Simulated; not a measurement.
# Si: Cu on a Si site

Aim: put Cu on a Si site into a supercell of Si (I4/mmm host), relax it, and see where its spin, its levels and any extra charge sit.

Program: an electronic-structure code. Level of theory: DFT PBE, scalar-relativistic, plane waves, PAW. These are calculated values, not measurements.

## 1. Starting point

Symmetry: I4/mmm, No. 139, tetragonal system. The conventional cell has a = 6.651 Å, b = 6.651 Å, c = 3.845 Å, α = 90.00°, β = 90.00°, γ = 90.00°. Si (site symmetry m2m) has 4 Si at 2.34 to 2.38 Å in its first shell of neighbours.

As a file:

```
CELL_PARAMETERS angstrom
6.65089 6.65089 3.84477
-9.97633 3.32544 1.92239
3.32544 -9.97633 9.61193
ATOMIC_POSITIONS crystal
Si 0.13410 0.95530 0.95530
Si 0.38410 0.70530 0.70530
Si 0.13410 0.70530 0.20530
Si 0.63410 0.45530 0.45530
Si 0.88410 0.20530 0.20530
Si 0.38410 0.45530 0.95530
Si 0.63410 0.20530 0.70530
Si 0.13410 0.45530 0.45530
Si 0.38410 0.20530 0.20530
Si 0.13410 0.20530 0.70530
Si 0.88410 0.95530 0.45530
Si 0.63410 0.95530 0.95530
Si 0.88410 0.70530 0.70530
Si 0.38410 0.95530 0.45530
Si 0.63410 0.70530 0.20530
Si 0.88410 0.45530 0.95530
Si 0.11590 0.54470 0.04470
Si 0.36590 0.29470 0.79470
Si 0.61590 0.04470 0.54470
Si 0.11590 0.29470 0.29470
Si 0.36590 0.04470 0.04470
Si 0.11590 0.04470 0.54470
Si 0.86590 0.79470 0.29470
Si 0.61590 0.79470 0.79470
Si 0.86590 0.54470 0.54470
Si 0.36590 0.79470 0.29470
Si 0.61590 0.54470 0.04470
Si 0.11590 0.79470 0.79470
Si 0.36590 0.54470 0.54470
Si 0.86590 0.29470 0.79470
Si 0.61590 0.29470 0.29470
Si 0.86590 0.04470 0.04470
Si 0.04470 0.13410 0.95530
Si 0.29470 0.88410 0.70530
Si 0.54470 0.63410 0.45530
Si 0.04470 0.88410 0.20530
Si 0.29470 0.63410 0.95530
Si 0.04470 0.63410 0.45530
Si 0.79470 0.38410 0.20530
Si 0.54470 0.38410 0.70530
Si 0.79470 0.13410 0.45530
Si 0.29470 0.38410 0.20530
Si 0.54470 0.13410 0.95530
Si 0.04470 0.38410 0.70530
Si 0.29470 0.13410 0.45530
Si 0.79470 0.88410 0.70530
Si 0.54470 0.88410 0.20530
Si 0.79470 0.63410 0.95530
Si 0.20530 0.61590 0.79470
Si 0.45530 0.36590 0.54470
Si 0.70530 0.11590 0.29470
Si 0.20530 0.36590 0.04470
Si 0.45530 0.11590 0.79470
Si 0.20530 0.11590 0.29470
Si 0.95530 0.86590 0.04470
Si 0.70530 0.86590 0.54470
Si 0.95530 0.61590 0.29470
Si 0.45530 0.86590 0.04470
Si 0.70530 0.61590 0.79470
Si 0.20530 0.86590 0.54470
Si 0.45530 0.61590 0.29470
Si 0.95530 0.36590 0.54470
Si 0.70530 0.36590 0.04470
Si 0.95530 0.11590 0.79470
```

The runs take a perfect supercell of 64 atoms; the defect goes to fractional position (0.134, 0.955, 0.955).

## 2. The perfect supercell

Contents of input.yaml:

```yaml
crystal:
  lattice:
    - [6.650888, 6.650889, 3.844771]
    - [-9.976333, 3.325444, 1.922386]
    - [3.325444, -9.976333, 9.611928]
  atoms:
    - { symbol: Si, position: [0.134101, 0.9553, 0.9553] }
    - { symbol: Si, position: [0.384101, 0.7053, 0.7053] }
    - { symbol: Si, position: [0.134101, 0.7053, 0.2053] }
    - { symbol: Si, position: [0.634101, 0.4553, 0.4553] }
    - { symbol: Si, position: [0.884101, 0.2053, 0.2053] }
    - { symbol: Si, position: [0.384101, 0.4553, 0.9553] }
    - { symbol: Si, position: [0.634101, 0.2053, 0.7053] }
    - { symbol: Si, position: [0.134101, 0.4553, 0.4553] }
    - { symbol: Si, position: [0.384101, 0.2053, 0.2053] }
    - { symbol: Si, position: [0.134101, 0.2053, 0.7053] }
    - { symbol: Si, position: [0.884101, 0.9553, 0.4553] }
    - { symbol: Si, position: [0.634101, 0.9553, 0.9553] }
    - { symbol: Si, position: [0.884101, 0.7053, 0.7053] }
    - { symbol: Si, position: [0.384101, 0.9553, 0.4553] }
    - { symbol: Si, position: [0.634101, 0.7053, 0.2053] }
    - { symbol: Si, position: [0.884101, 0.4553, 0.9553] }
    - { symbol: Si, position: [0.115899, 0.5447, 0.0447] }
    - { symbol: Si, position: [0.365899, 0.2947, 0.7947] }
    - { symbol: Si, position: [0.615899, 0.0447, 0.5447] }
    - { symbol: Si, position: [0.115899, 0.2947, 0.2947] }
    - { symbol: Si, position: [0.365899, 0.0447, 0.0447] }
    - { symbol: Si, position: [0.115899, 0.0447, 0.5447] }
    - { symbol: Si, position: [0.865899, 0.7947, 0.2947] }
    - { symbol: Si, position: [0.615899, 0.7947, 0.7947] }
    - { symbol: Si, position: [0.865899, 0.5447, 0.5447] }
    - { symbol: Si, position: [0.365899, 0.7947, 0.2947] }
    - { symbol: Si, position: [0.615899, 0.5447, 0.0447] }
    - { symbol: Si, position: [0.115899, 0.7947, 0.7947] }
    - { symbol: Si, position: [0.365899, 0.5447, 0.5447] }
    - { symbol: Si, position: [0.865899, 0.2947, 0.7947] }
    - { symbol: Si, position: [0.615899, 0.2947, 0.2947] }
    - { symbol: Si, position: [0.865899, 0.0447, 0.0447] }
    - { symbol: Si, position: [0.0447, 0.134101, 0.9553] }
    - { symbol: Si, position: [0.2947, 0.884101, 0.7053] }
    - { symbol: Si, position: [0.5447, 0.634101, 0.4553] }
    - { symbol: Si, position: [0.0447, 0.884101, 0.2053] }
    - { symbol: Si, position: [0.2947, 0.634101, 0.9553] }
    - { symbol: Si, position: [0.0447, 0.634101, 0.4553] }
    - { symbol: Si, position: [0.7947, 0.384101, 0.2053] }
    - { symbol: Si, position: [0.5447, 0.384101, 0.7053] }
    - { symbol: Si, position: [0.7947, 0.134101, 0.4553] }
    - { symbol: Si, position: [0.2947, 0.384101, 0.2053] }
    - { symbol: Si, position: [0.5447, 0.134101, 0.9553] }
    - { symbol: Si, position: [0.0447, 0.384101, 0.7053] }
    - { symbol: Si, position: [0.2947, 0.134101, 0.4553] }
    - { symbol: Si, position: [0.7947, 0.884101, 0.7053] }
    - { symbol: Si, position: [0.5447, 0.884101, 0.2053] }
    - { symbol: Si, position: [0.7947, 0.634101, 0.9553] }
    - { symbol: Si, position: [0.2053, 0.615899, 0.7947] }
    - { symbol: Si, position: [0.4553, 0.365899, 0.5447] }
    - { symbol: Si, position: [0.7053, 0.115899, 0.2947] }
    - { symbol: Si, position: [0.2053, 0.365899, 0.0447] }
    - { symbol: Si, position: [0.4553, 0.115899, 0.7947] }
    - { symbol: Si, position: [0.2053, 0.115899, 0.2947] }
    - { symbol: Si, position: [0.9553, 0.865899, 0.0447] }
    - { symbol: Si, position: [0.7053, 0.865899, 0.5447] }
    - { symbol: Si, position: [0.9553, 0.615899, 0.2947] }
    - { symbol: Si, position: [0.4553, 0.865899, 0.0447] }
    - { symbol: Si, position: [0.7053, 0.615899, 0.7947] }
    - { symbol: Si, position: [0.2053, 0.865899, 0.5447] }
    - { symbol: Si, position: [0.4553, 0.615899, 0.2947] }
    - { symbol: Si, position: [0.9553, 0.365899, 0.5447] }
    - { symbol: Si, position: [0.7053, 0.365899, 0.0447] }
    - { symbol: Si, position: [0.9553, 0.115899, 0.7947] }
basis:
  ecutwfc: 420
  fft_grid_basis: typed
kpoints:
  mp_grid: { grid: [1, 1, 1] }
hamiltonian:
  xc: pbe
  pseudopotentials: { kind: paw }
scf:
  occupations: { method: gaussian, width: 0.05 }
output:
  forces: true
  stress: false
  eigenvalues: true
  bader: false
  write_density: true
  volumetric_format: npy
```

Command:

```sh
$ dft run input.yaml --threads 4 --pin off --max-ram 10240MiB --backend cpu --events-out ev --progress --plain --runs-dir out
```

Log (excerpt; [...] marks lines left out):

```text
Warning: RAYON_NUM_THREADS=4 ignored (pool sized by the plan → 4); use --threads N
[...]
Pseudopotentials: kind: paw
Pseudopotential: Si, paw, valence charge 4, recommended cutoff 420 eV (normal), Si.paw
Functional definition: PBE
[...]
Crystal: 64 atoms, lattice volume = 1360.567 Å³
Basis set: ecut = 420 eV, 26559 PW (Γ), exchange–correlation on 144×144×192 points (8 copies of the dense FFT grid, shifted against one another)
Bands: 192, of which v1, the nominal top of the filled ones, is band 128 counted from 1 (127 counted from 0)
Symmetry: 32 space group operations
Space group: I4/mmm (ITA 139), of the structure as read, at distance tolerance 1.1e-4 Å
k-points: 1
[...]
SCF iter   7: F=-40683.905815 eV  HF=-40683.905815 eV  |F-HF|=8.56e-9  |Δ(HF+E_count)|=   1.15e-7  Δρ=7.70e-7  dr2=1.49e-8  ethr=3.91e-11  ⟨swp⟩=11.0  Hψ=651  notcnv=0
[...]
SCF converged after 7 iterations
Free energy (F): -40683.905815 eV
[...]
E sigma→0 (E₀):  -40683.905815 eV
Fermi energy:    5.932185 eV
[...]
--- Forces (eV/Å), atoms counted from 1 ---
  atom   1  Si     0.01428829     0.00999227    -0.23349954
  atom   2  Si     0.01428829     0.00999227    -0.23349954
  atom   3  Si     0.01428829     0.00999227    -0.23349954
  atom   4  Si     0.01428829     0.00999227    -0.23349954
  atom   5  Si     0.01428829     0.00999227    -0.23349954
  atom   6  Si     0.01428829     0.00999227    -0.23349954
  atom   7  Si     0.01428829     0.00999227    -0.23349954
  atom   8  Si     0.01428829     0.00999227    -0.23349954
[...]
--- Band table (eV) ---
[...]
```

Wall time 2 s (4 threads of AMD EPYC 9R45 (Zen 5), shared host); peak memory 1.1 GiB.

## 3. Relaxing the defect cell

Atoms within 3.2 Å of the site are nudged at random by about 0.03 Å, and the nearest get small starting moments, so that symmetry and spin can break.

Edit input.yaml of step 2 so:

```diff
@@ -6,3 +6,3 @@
   atoms:
-    - { symbol: Si, position: [0.134101, 0.9553, 0.9553] }
+    - { symbol: Cu, position: [0.1360947998, 0.9574209942, 0.9541548463], spin: 0.5 }
     - { symbol: Si, position: [0.384101, 0.7053, 0.7053] }
@@ -26,3 +26,3 @@
     - { symbol: Si, position: [0.115899, 0.2947, 0.2947] }
-    - { symbol: Si, position: [0.365899, 0.0447, 0.0447] }
+    - { symbol: Si, position: [0.3698895948, 0.047054898, 0.047466885], spin: 0.5 }
     - { symbol: Si, position: [0.115899, 0.0447, 0.5447] }
@@ -33,3 +33,3 @@
     - { symbol: Si, position: [0.615899, 0.5447, 0.0447] }
-    - { symbol: Si, position: [0.115899, 0.7947, 0.7947] }
+    - { symbol: Si, position: [0.1168639803, 0.7950125946, 0.7953308451], spin: 0.5 }
     - { symbol: Si, position: [0.365899, 0.5447, 0.5447] }
@@ -38,3 +38,3 @@
     - { symbol: Si, position: [0.865899, 0.0447, 0.0447] }
-    - { symbol: Si, position: [0.0447, 0.134101, 0.9553] }
+    - { symbol: Si, position: [0.0415685311, 0.1325528402, 0.9557726037], spin: 0.5 }
     - { symbol: Si, position: [0.2947, 0.884101, 0.7053] }
@@ -60,3 +60,3 @@
     - { symbol: Si, position: [0.2053, 0.115899, 0.2947] }
-    - { symbol: Si, position: [0.9553, 0.865899, 0.0447] }
+    - { symbol: Si, position: [0.9509723806, 0.8633419165, 0.0446015863], spin: 0.5 }
     - { symbol: Si, position: [0.7053, 0.865899, 0.5447] }
@@ -70,2 +70,4 @@
     - { symbol: Si, position: [0.9553, 0.115899, 0.7947] }
+magnetization:
+  spin_polarized: true
 basis:
@@ -83,5 +85,10 @@
   stress: false
-  eigenvalues: true
+  eigenvalues: false
   bader: false
-  write_density: true
+  write_density: false
   volumetric_format: npy
+  populations: true
+relax:
+  adjacent_minimum: "off"
+  max_steps: 30
+  f_tol: 0.05
```

Command:

```sh
$ dft run input.yaml --threads 4 --pin off --max-ram 10240MiB --backend cpu --events-out ev --progress --plain --runs-dir out
```

Log:

```text
settings of this run that can trade accuracy for cost: output.eigenvalues: false. Do not mix this run's numbers with those of runs without the same settings; the input reference describes each key
Warning: RAYON_NUM_THREADS=4 ignored (pool sized by the plan → 4); use --threads N
Engine: dft, x86_64-unknown-linux-gnu
[... 1 set-up line as earlier in the session ...]
Pseudopotential: Cu, paw, valence charge 19, recommended cutoff 420 eV (normal), Cu.paw
[... 2 set-up lines as earlier in the session ...]
  parameter kappa = 0.804
  parameter beta = 0.06672455060314922
  exchange = pbe_x(kappa = kappa, mu = beta*pi^2/3)
  correlation = pbe_c(beta = beta)
Crystal: 64 atoms, lattice volume = 1360.567 Å³
Basis set: ecut = 420 eV, 26559 PW (Γ), exchange–correlation on 144×144×192 points (8 copies of the dense FFT grid, shifted against one another)
Bands: 201, of which v1, the nominal top of the filled ones, is band 136 counted from 1 (135 counted from 0)
Symmetry: 1 space group operations
Space group: P1 (ITA 1), of the structure as read, at distance tolerance 1.1e-4 Å
Magnetic group: BNS 1.1 (UNI 1), of the structure as read, at distance tolerance 1.1e-4 Å
k-points: 1
Non-local potential: Cu, projectors of the file, l = 0: 3, l = 1: 2, l = 2: 3, l = 3: 1
Non-local potential: Si, projectors of the file, l = 0: 2, l = 1: 2, l = 2: 2
PAW form: soft (Blöchl's): semilocal exchange-correlation on the pseudo side does not see the compensation charge
PAW one-centre angular grid: Cu, 590 points (default); XC on 64 Gauss nodes
PAW one-centre angular grid: Si, 110 points (default); XC on 64 Gauss nodes
Initial density: superposition of atomic densities (chi_scale 0.1, normalization cell)
Starting moments: Σ|m| = 2.5 μB on 5 of 64 sites
Initial wavefunctions: pseudopotential atomic-orbital guess
Functional: x = pbe(κ = 0.804, μ = 0.2195149727645171), c = pbe(β = 0.06672455060314922)
SCF iter   1: F=—  HF=-46681.070008 eV  |F-HF|=—  |Δ(HF+E_count)|=         —  Δρ=5.36e-2 (↑3.80e-2 ↓5.36e-2)  dr2=1.06e2  dr2_m=1.06e0  M=2.669 μB ∫|m|=2.720 μB  β_m=0.30  ethr=3.10e-3  ⟨swp⟩=6.0  Hψ=1853  notcnv=0  defer=47
preconditioner: auto → Resta (q_TF=auto, 2.085 Å⁻¹)  ε∞=5.5  [insulator: Δε(μ)=0.069 eV  Ē_g=7.706 eV  σ=0.050 eV  W_gap=0.67  n_scr=204 (ndim 8)  ℏωp=16.3 eV  f_vac=0.000  D(μ)=14.21/eV (n_scr^D=66)  ε∞_Penn≈5.5]
spin=Collinear: Resta preconditioning applied to the charge; magnetization (m = ρ↑ − ρ↓) channel mixes plain (no charge-response kernel on spin).
SCF iter   2: F=—  HF=-46682.946918 eV  |F-HF|=—  |Δ(HF+E_count)|=    1.88e0  Δρ=3.80e-2 (↑2.37e-2 ↓3.80e-2)  dr2=4.12e1  dr2_m=9.89e-1  M=1.523 μB ∫|m|=1.566 μB  β_m=0.30  ethr=3.10e-3  ⟨swp⟩=4.0  Hψ=1254  notcnv=0  defer=116
preconditioner: auto → Kerker (q_TF=auto, 2.085 Å⁻¹)  [metal: Δε(μ)=0.022 eV  Ē_g=7.998 eV  σ=0.050 eV  W_gap=0.24  n_scr=204 (ndim 8)  ℏωp=16.3 eV  f_vac=0.000  D(μ)=29.82/eV (n_scr^D=186)]
spin=Collinear: Kerker preconditioning applied to the charge; magnetization (m = ρ↑ − ρ↓) channel mixes plain (no charge-response kernel on spin).
SCF iter   3: F=—  HF=-46674.289380 eV  |F-HF|=—  |Δ(HF+E_count)|=    8.66e0  Δρ=1.83e-2 (↑1.42e-2 ↓1.83e-2)  dr2=1.41e1  dr2_m=3.17e-1  M=2.462 μB ∫|m|=2.484 μB  β_m=0.30  ethr=3.10e-3  ⟨swp⟩=3.0  Hψ=914  notcnv=0  defer=104
SCF iter   4: F=—  HF=-46682.509030 eV  |F-HF|=—  |Δ(HF+E_count)|=    8.22e0  Δρ=1.02e-1 (↑9.01e-2 ↓1.02e-1)  dr2=5.00e2  dr2_m=4.94e-1  M=2.028 μB ∫|m|=2.194 μB  β_m=0.30  ethr=3.10e-3  ⟨swp⟩=6.0  Hψ=1272  notcnv=0  defer=116
SCF iter   5: F=—  HF=-46672.453682 eV  |F-HF|=—  |Δ(HF+E_count)|=    1.01e1  Δρ=1.60e-2 (↑4.41e-3 ↓1.60e-2)  dr2=8.95e0  dr2_m=4.58e-1  M=1.804 μB ∫|m|=1.834 μB  β_m=0.30  ethr=3.10e-3  ⟨swp⟩=4.0  Hψ=950  notcnv=0  defer=110
SCF iter   6: F=—  HF=-46673.616445 eV  |F-HF|=—  |Δ(HF+E_count)|=    1.16e0  Δρ=1.95e-2 (↑1.05e-2 ↓1.95e-2)  dr2=1.46e1  dr2_m=2.61e-1  M=1.661 μB ∫|m|=1.700 μB  β_m=0.30  ethr=3.10e-3  ⟨swp⟩=2.0  Hψ=488  notcnv=0  defer=110
[... 158 lines left out ...]
    - { symbol: Si, position: [0.7951251391026506, 0.13409118287034932, 0.4547973901911388] }
    - { symbol: Si, position: [0.295049387783933, 0.383328538747041, 0.2040511468407546] }
    - { symbol: Si, position: [0.5463630889012614, 0.1344369990161235, 0.9554675401580712] }
    - { symbol: Si, position: [0.045245236286733326, 0.38375037928879513, 0.7052437552624378] }
    - { symbol: Si, position: [0.29427044054631357, 0.13413743113279483, 0.45477983216253337] }
    - { symbol: Si, position: [0.7945666224775905, 0.8848523965772089, 0.7056850267518333] }
    - { symbol: Si, position: [0.5452544972009444, 0.8838244026462176, 0.2051796478513034] }
    - { symbol: Si, position: [0.7928072347907663, 0.6349003750993512, 0.9557508947460802] }
    - { symbol: Si, position: [0.20313772058381624, 0.6167512835741812, 0.7956539294721475] }
    - { symbol: Si, position: [0.4544883777103871, 0.3661215971724474, 0.5452228799424175] }
    - { symbol: Si, position: [0.7069939925857947, 0.11541250658489688, 0.29416112193006855] }
    - { symbol: Si, position: [0.2022820918628312, 0.3657480094350385, 0.044633296272618056] }
    - { symbol: Si, position: [0.45622770939246104, 0.11472025581934753, 0.7945351191291956] }
    - { symbol: Si, position: [0.20650967957627242, 0.11576073033790604, 0.29407001220355317] }
    - { symbol: Si, position: [0.9537394316682002, 0.8647566773887261, 0.04450961073480214] }
    - { symbol: Si, position: [0.7049190832775846, 0.8658943109084759, 0.5453654928108926] }
    - { symbol: Si, position: [0.9564923847748817, 0.6154157953458368, 0.2944825759127959] }
    - { symbol: Si, position: [0.45628229310124013, 0.8659549316960762, 0.044840828027130464] }
    - { symbol: Si, position: [0.7040568225820404, 0.6157720529872931, 0.7951756490205271] }
    - { symbol: Si, position: [0.20528910492109764, 0.8659664233752684, 0.5448138717069355] }
    - { symbol: Si, position: [0.45413906682862915, 0.6155486148756839, 0.2950137956031841] }
    - { symbol: Si, position: [0.955440281504423, 0.3659216982270268, 0.5452241627658039] }
    - { symbol: Si, position: [0.7074085475158776, 0.3658076669802136, 0.04436082402825994] }
    - { symbol: Si, position: [0.9553598806931993, 0.11660606104493176, 0.7957779454392179] }
--- Löwdin populations: 64 sites ---
  site symbol       q [e]    m [muB]
     0     Cu     18.3822     0.1370
     1     Si      3.9499     0.0280
     2     Si      3.9536     0.0099
     3     Si      3.9558     0.0317
     4     Si      3.9558     0.0203
     5     Si      3.9597     0.0047
     6     Si      3.9575     0.0087
     7     Si      3.9555     0.0029
     8     Si      3.9477     0.0419
     9     Si      3.9549     0.0156
    10     Si      3.9556     0.0049
    11     Si      3.9471     0.0351
    12     Si      3.9441     0.0408
    13     Si      3.9553     0.0110
    14     Si      3.9524     0.0173
    15     Si      3.9525     0.0169
    16     Si      3.9511     0.0693
    17     Si      3.9501     0.0168
    18     Si      3.9544     0.0034
    19     Si      3.9555     0.0069
    20     Si      4.1297     0.3249
    21     Si      3.9564    -0.0005
    22     Si      3.9517     0.0571
    23     Si      3.9581     0.0108
    24     Si      3.9523     0.0456
    25     Si      3.9552     0.0016
    26     Si      3.9520     0.0404
    27     Si      4.1294     0.3618
    28     Si      3.9536     0.0114
    29     Si      3.9525     0.0389
    30     Si      3.9485     0.0572
    31     Si      3.9483     0.0224
    32     Si      4.1090     0.3389
    33     Si      3.9535     0.0422
    34     Si      3.9595     0.0053
    35     Si      3.9564     0.0326
    36     Si      3.9572     0.0146
    37     Si      3.9606     0.0041
    38     Si      3.9544     0.0183
    39     Si      3.9592     0.0239
    40     Si      3.9620     0.0023
    41     Si      3.9570     0.0100
    42     Si      3.9464     0.0568
    43     Si      3.9596     0.0175
    44     Si      3.9590     0.0079
    45     Si      3.9574     0.0178
    46     Si      3.9592     0.0223
    47     Si      3.9545     0.0176
    48     Si      3.9556     0.0373
    49     Si      3.9588     0.0094
    50     Si      3.9569     0.0149
    51     Si      3.9584     0.0328
    52     Si      3.9555     0.0225
    53     Si      3.9582     0.0086
    54     Si      4.1154     0.3516
    55     Si      3.9600     0.0178
    56     Si      3.9602     0.0079
    57     Si      3.9483     0.0499
    58     Si      3.9561     0.0222
    59     Si      3.9621     0.0195
    60     Si      3.9575     0.0114
    61     Si      3.9604     0.0004
    62     Si      3.9593     0.0174
    63     Si      3.9550     0.0246
  spilling = 0.010255 (of n_electrons = 271.000000)
settings of this run that can trade accuracy for cost: output.eigenvalues: false. Do not mix this run's numbers with those of runs without the same settings; the input reference describes each key
```

Run time: 23 s. Hardware: 4 threads of AMD EPYC 9R45 (Zen 5), shared host; peak memory 1.9 GiB.

```csv
step,energy from step 1 (eV),largest force component (eV/Å)
1,0.000,0.543
2,-0.087,0.239
3,-0.016,0.420
4,-0.103,0.064
5,-0.104,0.014
```

[end of part 1 of 4]
